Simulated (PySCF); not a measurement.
**GeH₂Cl₂: fields and orbitals**

Aim: take GeH₂Cl₂ and analyse its density (charges, bond critical points, surface potential), see where an electron leaves and enters and measure its response to a uniform field.

The runs use PySCF 2.14.0; levels as typed in each script, gas phase, geometry from GFN2-xTB.

### 1 The system as given

SMILES `Cl[GeH2]Cl`, 5 atoms, charge 0, spin multiplicity 1.

Bond lengths: Cl1–Ge2 2.097 Å, Ge2–Cl3 2.097 Å, Ge2–H4 1.513 Å, Ge2–H5 1.513 Å. Angles: Cl1–Ge2–Cl3 108.2°, Cl1–Ge2–H4 109.4°, Cl1–Ge2–H5 109.4°, Cl3–Ge2–H4 109.4°, Cl3–Ge2–H5 109.4°, H4–Ge2–H5 110.9°.

Coordinates:

```
Cl   -1.69847   -0.64042   -0.00001
Ge   -0.00005    0.58989    0.00000
Cl    1.69857   -0.64035    0.00001
H    -0.00029    1.44829    1.24624
H     0.00030    1.44830   -1.24624
```

### 2 Density, bond paths and surface potential (PBE0/def2-tzvp)

input.py reads:

```python
import numpy as np
from pyscf import gto, scf, dft
from pyscf.scf import atom_ks, atom_hf
from scipy.linalg import block_diag

def solve(mol, dm0=None, hcore=None):
    mf = (dft.UKS if mol.spin else dft.RKS)(mol, xc='pbe0')
    mf.grids.level = 3
    mf = mf.density_fit(auxbasis='def2-universal-jkfit')
    mf.conv_tol, mf.max_cycle = 1e-8, 80
    if hcore is not None:
        mf.get_hcore = lambda *args: hcore
    mf.kernel(dm0)
    if not mf.converged:
        mf = mf.newton().run(mf.mo_coeff, mf.mo_occ, max_cycle=30)
    assert mf.converged, 'SCF not converged'
    return mf

mol = gto.M(atom='''
Cl    -1.69847    -0.64042    -0.00001
Ge    -0.00005     0.58989     0.00000
Cl     1.69857    -0.64035     0.00001
H     -0.00029     1.44829     1.24624
H      0.00030     1.44830    -1.24624
''', basis='def2-tzvp', charge=0, spin=0, verbose=4)
mf = solve(mol)
mf.analyze()
# spherically averaged free atoms, for the promolecule
atm = atom_ks.get_atm_nrks(mol, xc='pbe0')
pro = block_diag(*[(atm[a[0]][2] * atm[a[0]][3]) @ atm[a[0]][2].T for a in mol._atom])
np.savez('result.npz', e=mf.e_tot, c=mf.mo_coeff, occ=mf.mo_occ, eps=mf.mo_energy, pro=pro, dip=mf.dip_moment(verbose=0), s2=mf.spin_square()[0])
```

The run is started by

```console
$ OMP_NUM_THREADS=1 python input.py
```

The program printed:

```text
[ENV] PYSCF_TMPDIR <dir>
[ENV] PYSCF_MAX_MEMORY 2200
[INPUT] verbose = 4
[INPUT] num. atoms = 5
[INPUT] num. electrons = 68
[INPUT] charge = 0
[INPUT] spin (= nelec alpha-beta = 2S) = 0
[INPUT] symmetry False subgroup None
[INPUT] Mole.unit = angstrom
[INPUT] Symbol           X                Y                Z      unit          X                Y                Z       unit  Magmom
[INPUT]  1 Cl    -1.698470000000  -0.640420000000  -0.000010000000 AA   -3.209643130790  -1.210218404694  -0.000018897261 Bohr   0.0
[INPUT]  2 Ge    -0.000050000000   0.589890000000   0.000000000000 AA   -0.000094486306   1.114730543620   0.000000000000 Bohr   0.0
[INPUT]  3 Cl     1.698570000000  -0.640350000000   0.000010000000 AA    3.209832103402  -1.210086123865   0.000018897261 Bohr   0.0
[INPUT]  4 H     -0.000290000000   1.448290000000   1.246240000000 AA   -0.000548020576   2.736871448946   2.355052285478 Bohr   0.0
[INPUT]  5 H      0.000300000000   1.448300000000  -1.246240000000 AA    0.000566917837   2.736890346208  -2.355052285478 Bohr   0.0

nuclear repulsion = 354.262529849415
number of shells = 50
number of NR pGTOs = 242
number of NR cGTOs = 134
basis = def2-tzvp
ecp = {}

******** <class 'pyscf.df.df_jk.DFRKS'> ********
method = DFRKS
initial guess = minao
damping factor = 0
level_shift factor = 0
DIIS = <class 'pyscf.scf.diis.CDIIS'>
diis_start_cycle = 1
diis_space = 8
diis_damp = 0
SCF conv_tol = 1e-08
SCF conv_tol_grad = None
SCF max_cycles = 80
direct_scf = False
XC library pyscf.dft.libxc version 7.0.0
    S. Lehtola, C. Steigemann, M. J.T. Oliveira, and M. A.L. Marques.,  SoftwareX 7, 1–5 (2018)
XC functionals = pbe0
    C. Adamo and V. Barone.,  J. Chem. Phys. 110, 6158 (1999)
    M. Ernzerhof and G. E. Scuseria.,  J. Chem. Phys. 110, 5029 (1999)
radial grids:
    Treutler-Ahlrichs [JCP 102, 346 (1995); DOI:10.1063/1.469408] (M4) radial grids

becke partition: Becke, JCP 88, 2547 (1988); DOI:10.1063/1.454033
pruning grids: <function nwchem_prune at 0x773c94d8f600>
grids dens level: 3
symmetrized grids: False
atomic radii adjust function: <function treutler_atomic_radii_adjust at 0x773c94d8fba0>
small_rho_cutoff = 0
Set gradient conv threshold to 0.0001
Initial guess from minao.
tot grids = 78016
******** <class 'pyscf.df.df.DF'> ********
auxbasis = def2-universal-jkfit
init E= -2997.73901931455
  HOMO = -0.328942593750931  LUMO = -0.0406698147107107  gap/eV = 7.84430
cycle= 1 E= -2998.08335899616  delta_E= -0.344  |g|= 0.745  |ddm|= 1.82
  HOMO = -0.309253509790586  LUMO = -0.036872820607347  gap/eV = 7.41186
cycle= 2 E= -2998.03386342693  delta_E= 0.0495  |g|= 0.978  |ddm|= 0.909
  HOMO = -0.327241332418127  LUMO = -0.0124744776519739  gap/eV = 8.56524
cycle= 3 E= -2998.14696350325  delta_E= -0.113  |g|= 0.0455  |ddm|= 0.535
  HOMO = -0.330820069562603  LUMO = -0.0166262800801138  gap/eV = 8.54965
cycle= 4 E= -2998.14729907421  delta_E= -0.000336  |g|= 0.0208  |ddm|= 0.042
  HOMO = -0.330208921929998  LUMO = -0.0147838592463425  gap/eV = 8.58315
cycle= 5 E= -2998.14741925825  delta_E= -0.00012  |g|= 0.00223  |ddm|= 0.0178
  HOMO = -0.330150926125738  LUMO = -0.0148145092217039  gap/eV = 8.58074
cycle= 6 E= -2998.1474206002  delta_E= -1.34e-06  |g|= 0.000617  |ddm|= 0.00229
  HOMO = -0.330193354513636  LUMO = -0.0148384588143743  gap/eV = 8.58124
cycle= 7 E= -2998.14742067745  delta_E= -7.72e-08  |g|= 5.66e-05  |ddm|= 0.000485
  HOMO = -0.330188847188623  LUMO = -0.014833836042242  gap/eV = 8.58125
cycle= 8 E= -2998.14742067829  delta_E= -8.45e-10  |g|= 1.35e-05  |ddm|= 7.34e-05
  HOMO = -0.33019064462067  LUMO = -0.014836806910628  gap/eV = 8.58122
Extra cycle  E= -2998.1474206783  delta_E= -3.64e-12  |g|= 1.7e-05  |ddm|= 2.5e-05
converged SCF energy = -2998.1474206783
**** SCF Summaries ****
Total Energy =                       -2998.147420678297749
Nuclear Repulsion Energy =             354.262529849414875
One-electron Energy =                -4873.217019301690016
Two-electron Energy =                 1520.807068773977562
Two-electron Coulomb Energy =         1656.651896495215624
DFT Exchange-Correlation Energy =     -135.844827721238119
HOMO-LUMO gap [eV] =                     8.581215010816399
**** MO energy ****
MO #1   energy= -399.156372918457  occ= 2
MO #2   energy= -101.708001670355  occ= 2
MO #3   energy= -101.707982140597  occ= 2
MO #4   energy= -49.9722209301359  occ= 2
MO #5   energy= -44.4536498166052  occ= 2
MO #6   energy= -44.4529565467205  occ= 2
MO #7   energy= -44.4520765647703  occ= 2
MO #8   energy= -9.5354020305806   occ= 2
MO #9   energy= -9.53538091476778  occ= 2
MO #10  energy= -7.26761939744651  occ= 2
MO #11  energy= -7.26759844979437  occ= 2
MO #12  energy= -7.26202534258326  occ= 2
MO #13  energy= -7.26200435926051  occ= 2
MO #14  energy= -7.26178196340547  occ= 2
MO #15  energy= -7.26176105048554  occ= 2
MO #16  energy= -6.34278833564155  occ= 2
MO #17  energy= -4.49989126356816  occ= 2
MO #18  energy= -4.49760695017922  occ= 2
MO #19  energy= -4.49472622208911  occ= 2
MO #20  energy= -1.29800576486951  occ= 2
MO #21  energy= -1.29661960105616  occ= 2
MO #22  energy= -1.29265697273833  occ= 2
MO #23  energy= -1.29176739597023  occ= 2
MO #24  energy= -1.29052904553459  occ= 2
MO #25  energy= -0.871061272533012 occ= 2
MO #26  energy= -0.843581955609196 occ= 2
MO #27  energy= -0.586306286101955 occ= 2
MO #28  energy= -0.422926449883242 occ= 2
MO #29  energy= -0.422429036122861 occ= 2
MO #30  energy= -0.421525580135316 occ= 2
MO #31  energy= -0.353819174121099 occ= 2
MO #32  energy= -0.351662478696628 occ= 2
MO #33  energy= -0.341376567479134 occ= 2
MO #34  energy= -0.33019064462067  occ= 2
MO #35  energy= -0.014836806910628 occ= 0
MO #36  energy= 0.00367931069621579 occ= 0
MO #37  energy= 0.032794570786379  occ= 0
MO #38  energy= 0.0603484137800621 occ= 0
MO #39  energy= 0.165757926830043  occ= 0
MO #40  energy= 0.174577385158203  occ= 0
MO #41  energy= 0.1760303305132    occ= 0
MO #42  energy= 0.192083239007334  occ= 0
MO #43  energy= 0.205347058484486  occ= 0
MO #44  energy= 0.223106809504151  occ= 0
MO #45  energy= 0.241746831881768  occ= 0
MO #46  energy= 0.298695146807954  occ= 0
MO #47  energy= 0.305710469184933  occ= 0
MO #48  energy= 0.334407838201196  occ= 0
MO #49  energy= 0.346567239485866  occ= 0
MO #50  energy= 0.35491092666024   occ= 0
MO #51  energy= 0.35856694808933   occ= 0
MO #52  energy= 0.374035849077264  occ= 0
MO #53  energy= 0.393650151965211  occ= 0
MO #54  energy= 0.434906297224852  occ= 0
MO #55  energy= 0.437063509252915  occ= 0
MO #56  energy= 0.46076725672407   occ= 0
MO #57  energy= 0.485826276478853  occ= 0
MO #58  energy= 0.535631399050027  occ= 0
MO #59  energy= 0.551242299850079  occ= 0
MO #60  energy= 0.559958590379957  occ= 0
MO #61  energy= 0.565732261521559  occ= 0
MO #62  energy= 0.607546146809268  occ= 0
MO #63  energy= 0.61984567924398   occ= 0
MO #64  energy= 0.63164980492542   occ= 0
MO #65  energy= 0.690591533337575  occ= 0
MO #66  energy= 0.873460641985106  occ= 0
...
pop of  2 Cl 3py          1.78914
pop of  2 Cl 3pz          1.94373
pop of  2 Cl 4px          0.00189
pop of  2 Cl 4py          0.00162
pop of  2 Cl 4pz          0.00182
pop of  2 Cl 5px          0.00030
pop of  2 Cl 5py          0.00024
pop of  2 Cl 5pz          0.00016
pop of  2 Cl 6px          0.00012
pop of  2 Cl 6py          0.00010
pop of  2 Cl 6pz          0.00012
pop of  2 Cl 3dxy         0.00785
pop of  2 Cl 3dyz         0.00134
pop of  2 Cl 3dz^2        0.00278
pop of  2 Cl 3dxz         0.00219
pop of  2 Cl 3dx2-y2      0.00419
pop of  2 Cl 4dxy         0.00030
pop of  2 Cl 4dyz         0.00010
pop of  2 Cl 4dz^2        0.00011
pop of  2 Cl 4dxz         0.00021
pop of  2 Cl 4dx2-y2      0.00030
pop of  2 Cl 4f-3         0.00047
pop of  2 Cl 4f-2         0.00018
pop of  2 Cl 4f-1         0.00011
pop of  2 Cl 4f+0         0.00012
pop of  2 Cl 4f+1         0.00019
pop of  2 Cl 4f+2         0.00003
pop of  2 Cl 4f+3         0.00031
pop of  3 H 1s            1.04554
pop of  3 H 2s            0.00585
pop of  3 H 3s            0.00083
pop of  3 H 2px           0.00013
pop of  3 H 2py           0.00090
pop of  3 H 2pz           0.00222
pop of  4 H 1s            1.04554
pop of  4 H 2s            0.00585
pop of  4 H 3s            0.00083
pop of  4 H 2px           0.00013
pop of  4 H 2py           0.00090
pop of  4 H 2pz           0.00222
 ** Mulliken atomic charges  **
charge of    0Cl =     -0.28069
charge of    1Ge =      0.67239
charge of    2Cl =     -0.28075
charge of    3H =     -0.05548
charge of    4H =     -0.05548
Dipole moment(X, Y, Z, Debye): -0.00078,  1.65601,  0.00000
Spherically averaged atomic KS for {'Cl', 'Ge', 'H'}

******** <class 'pyscf.scf.atom_ks.AtomSphAverageRKS'> ********
method = AtomSphAverageRKS
initial guess = vsap
damping factor = 0
level_shift factor = 0
diis_start_cycle = 1
diis_space = 12
SCF conv_tol = 1e-09
SCF conv_tol_grad = None
SCF max_cycles = 50
direct_scf = True
direct_scf_tol = 1e-13
XC library pyscf.dft.libxc version 7.0.0
    S. Lehtola, C. Steigemann, M. J.T. Oliveira, and M. A.L. Marques.,  SoftwareX 7, 1–5 (2018)
XC functionals = pbe0
    C. Adamo and V. Barone.,  J. Chem. Phys. 110, 6158 (1999)
    M. Ernzerhof and G. E. Scuseria.,  J. Chem. Phys. 110, 5029 (1999)
radial grids:
    Treutler-Ahlrichs [JCP 102, 346 (1995); DOI:10.1063/1.469408] (M4) radial grids

becke partition: Becke, JCP 88, 2547 (1988); DOI:10.1063/1.454033
pruning grids: <function nwchem_prune at 0x773c94d8f600>
grids dens level: 3
symmetrized grids: False
atomic radii adjust function: <function treutler_atomic_radii_adjust at 0x773c94d8fba0>
User specified grid scheme (100, 434)
small_rho_cutoff = 0
Set gradient conv threshold to 3.16228e-05
tot grids = 23744
init E= -105.672076214613
cycle= 1 E= -105.67593143259  delta_E= -0.00386  |g|=    0  |ddm|= 0.126
cycle= 2 E= -105.676085172691  delta_E= -0.000154  |g|=    0  |ddm|= 0.0466
cycle= 3 E= -105.676168812322  delta_E= -8.36e-05  |g|=    0  |ddm|= 0.0273
cycle= 4 E= -105.676175428582  delta_E= -6.62e-06  |g|=    0  |ddm|= 0.0124
cycle= 5 E= -105.676180303665  delta_E= -4.88e-06  |g|=    0  |ddm|= 0.00621
cycle= 6 E= -105.676180490975  delta_E= -1.87e-07  |g|=    0  |ddm|= 0.00209
cycle= 7 E= -105.676180628859  delta_E= -1.38e-07  |g|=    0  |ddm|= 0.00104
cycle= 8 E= -105.676180634161  delta_E= -5.3e-09  |g|=    0  |ddm|= 0.000351
cycle= 9 E= -105.676180638063  delta_E= -3.9e-09  |g|=    0  |ddm|= 0.000176
cycle= 10 E= -105.676180638214  delta_E= -1.5e-10  |g|=    0  |ddm|= 5.91e-05
Extra cycle  E= -105.67618063828  delta_E= -6.61e-11  |g|=    0  |ddm|= 3.92e-05
Atomic HF for atom  Cl  converged. SCF energy = -105.67618063828

******** <class 'pyscf.scf.atom_ks.AtomSphAverageRKS'> ********
method = AtomSphAverageRKS
initial guess = vsap
damping factor = 0
level_shift factor = 0
diis_start_cycle = 1
diis_space = 12
SCF conv_tol = 1e-09
SCF conv_tol_grad = None
SCF max_cycles = 50
direct_scf = True
direct_scf_tol = 1e-13
XC library pyscf.dft.libxc version 7.0.0
    S. Lehtola, C. Steigemann, M. J.T. Oliveira, and M. A.L. Marques.,  SoftwareX 7, 1–5 (2018)
XC functionals = pbe0
    C. Adamo and V. Barone.,  J. Chem. Phys. 110, 6158 (1999)
    M. Ernzerhof and G. E. Scuseria.,  J. Chem. Phys. 110, 5029 (1999)
radial grids:
    Treutler-Ahlrichs [JCP 102, 346 (1995); DOI:10.1063/1.469408] (M4) radial grids

becke partition: Becke, JCP 88, 2547 (1988); DOI:10.1063/1.454033
pruning grids: <function nwchem_prune at 0x773c94d8f600>
grids dens level: 3
symmetrized grids: False
atomic radii adjust function: <function treutler_atomic_radii_adjust at 0x773c94d8fba0>
User specified grid scheme (100, 434)
small_rho_cutoff = 0
Set gradient conv threshold to 3.16228e-05
tot grids = 22928
init E= -1722.28449598213
cycle= 1 E= -1722.28277702904  delta_E= 0.00172  |g|=    0  |ddm|= 0.401
cycle= 2 E= -1722.26986216534  delta_E= 0.0129  |g|=    0  |ddm|= 0.538
cycle= 3 E= -1722.31612027702  delta_E= -0.0463  |g|=    0  |ddm|= 0.269
cycle= 4 E= -1722.31606327435  delta_E= 5.7e-05  |g|=    0  |ddm|= 0.0398
cycle= 5 E= -1722.31632905719  delta_E= -0.000266  |g|=    0  |ddm|= 0.0214
cycle= 6 E= -1722.31632888681  delta_E= 1.7e-07  |g|=    0  |ddm|= 0.00242
cycle= 7 E= -1722.31632986007  delta_E= -9.73e-07  |g|=    0  |ddm|= 0.00129
cycle= 8 E= -1722.3163298606  delta_E= -5.31e-10  |g|=    0  |ddm|= 0.000125
Extra cycle  E= -1722.31632986036  delta_E= 2.46e-10  |g|=    0  |ddm|= 8.84e-05
Atomic HF for atom  Ge  converged. SCF energy = -1722.31632986036

******** <class 'pyscf.scf.atom_ks.AtomSphAverageRKS'> ********
method = AtomSphAverageRKS
initial guess = vsap
damping factor = 0
level_shift factor = 0
diis_start_cycle = 1
diis_space = 12
SCF conv_tol = 1e-09
SCF conv_tol_grad = None
SCF max_cycles = 50
direct_scf = True
direct_scf_tol = 1e-13
XC library pyscf.dft.libxc version 7.0.0
    S. Lehtola, C. Steigemann, M. J.T. Oliveira, and M. A.L. Marques.,  SoftwareX 7, 1–5 (2018)
XC functionals = pbe0
    C. Adamo and V. Barone.,  J. Chem. Phys. 110, 6158 (1999)
    M. Ernzerhof and G. E. Scuseria.,  J. Chem. Phys. 110, 5029 (1999)
radial grids:
    Treutler-Ahlrichs [JCP 102, 346 (1995); DOI:10.1063/1.469408] (M4) radial grids

becke partition: Becke, JCP 88, 2547 (1988); DOI:10.1063/1.454033
pruning grids: <function nwchem_prune at 0x773c94d8f600>
grids dens level: 3
symmetrized grids: False
atomic radii adjust function: <function treutler_atomic_radii_adjust at 0x773c94d8fba0>
User specified grid scheme (100, 434)
small_rho_cutoff = 0
Set gradient conv threshold to 3.16228e-05
tot grids = 26240
init E= 353.837806847668
cycle= 1 E= 353.82713167842  delta_E= -0.0107  |g|=    0  |ddm|= 0.281
cycle= 2 E= 353.827073681412  delta_E= -5.8e-05  |g|=    0  |ddm|= 0.0157
cycle= 3 E= 353.827073239664  delta_E= -4.42e-07  |g|=    0  |ddm|= 0.00174
cycle= 4 E= 353.827073236393  delta_E= -3.27e-09  |g|=    0  |ddm|= 0.000124
cycle= 5 E= 353.827073236373  delta_E= -1.94e-11  |g|=    0  |ddm|= 6.32e-06
Extra cycle  E= 353.827073236368  delta_E= -5.12e-12  |g|=    0  |ddm|= 5.82e-06
Atomic HF for atom  H  converged. SCF energy = 353.827073236368
```

It took 12 s on 1 thread of Intel Xeon Platinum 8259CL at 2.50GHz (Skylake/Cascade Lake), shared host; peak memory 0.5 GiB.

The free atoms at the end serve only for the promolecule density; their printed energies are not used.

### 3 Post-processing

Deformation density: the molecule less spherical free atoms.

Ge2–H5: +0.30 e/Å³ at the bond critical point (bond length 1.51 Å, Mayer order 0.9). Ge2–Cl3: +0.09 e/Å³ at the bond critical point (bond length 2.10 Å, Mayer order 1.1). In all, 1.1 electrons are displaced relative to the promolecule. A small or negative value marks a very polar bond or one between electron-rich atoms, whose free-atom densities already overlap strongly.

The highest Hirshfeld charge is on Ge2 (+0.37 e), the lowest on Cl1 and Cl3 (−0.14 e).

Topology of the density (QTAIM).

5 nuclei, 4 bond, 0 ring and 0 cage critical points: 5 − 4 + 0 − 0 = 1, as the Poincaré–Hopf relation requires.

| bond | length (Å) | ρ (a.u.) | ∇²ρ (a.u.) | ε | H (a.u.) |
| --- | --- | --- | --- | --- | --- |
| Ge2–H4 (×2) | 1.513 | 0.143 | +0.04 | 0.01 | −0.087 |
| Cl1–Ge2 (×2) | 2.097 | 0.116 | +0.22 | 0.01 | −0.052 |

Polar or intermediate (positive Laplacian, negative energy density H): ρ = 0.143, ∇²ρ = +0.04, H = −0.087 a.u.

On the 0.001 a.u. surface of the density.

Highest: 1.34 V, about equally far (2.0 Å) from Ge2, H4 and H5, and at symmetry-equivalent points. Further maxima include 0.82 V, 1.9 Å from H4, and at symmetry-equivalent points; 0.05 V, 2.0 Å from Cl3. Lowest: −0.42 V, 2.1 Å from Cl3, and at symmetry-equivalent points.

About 104 Å³; the dipole moment is 1.7 D.

(Continued in part 2 of 3.)
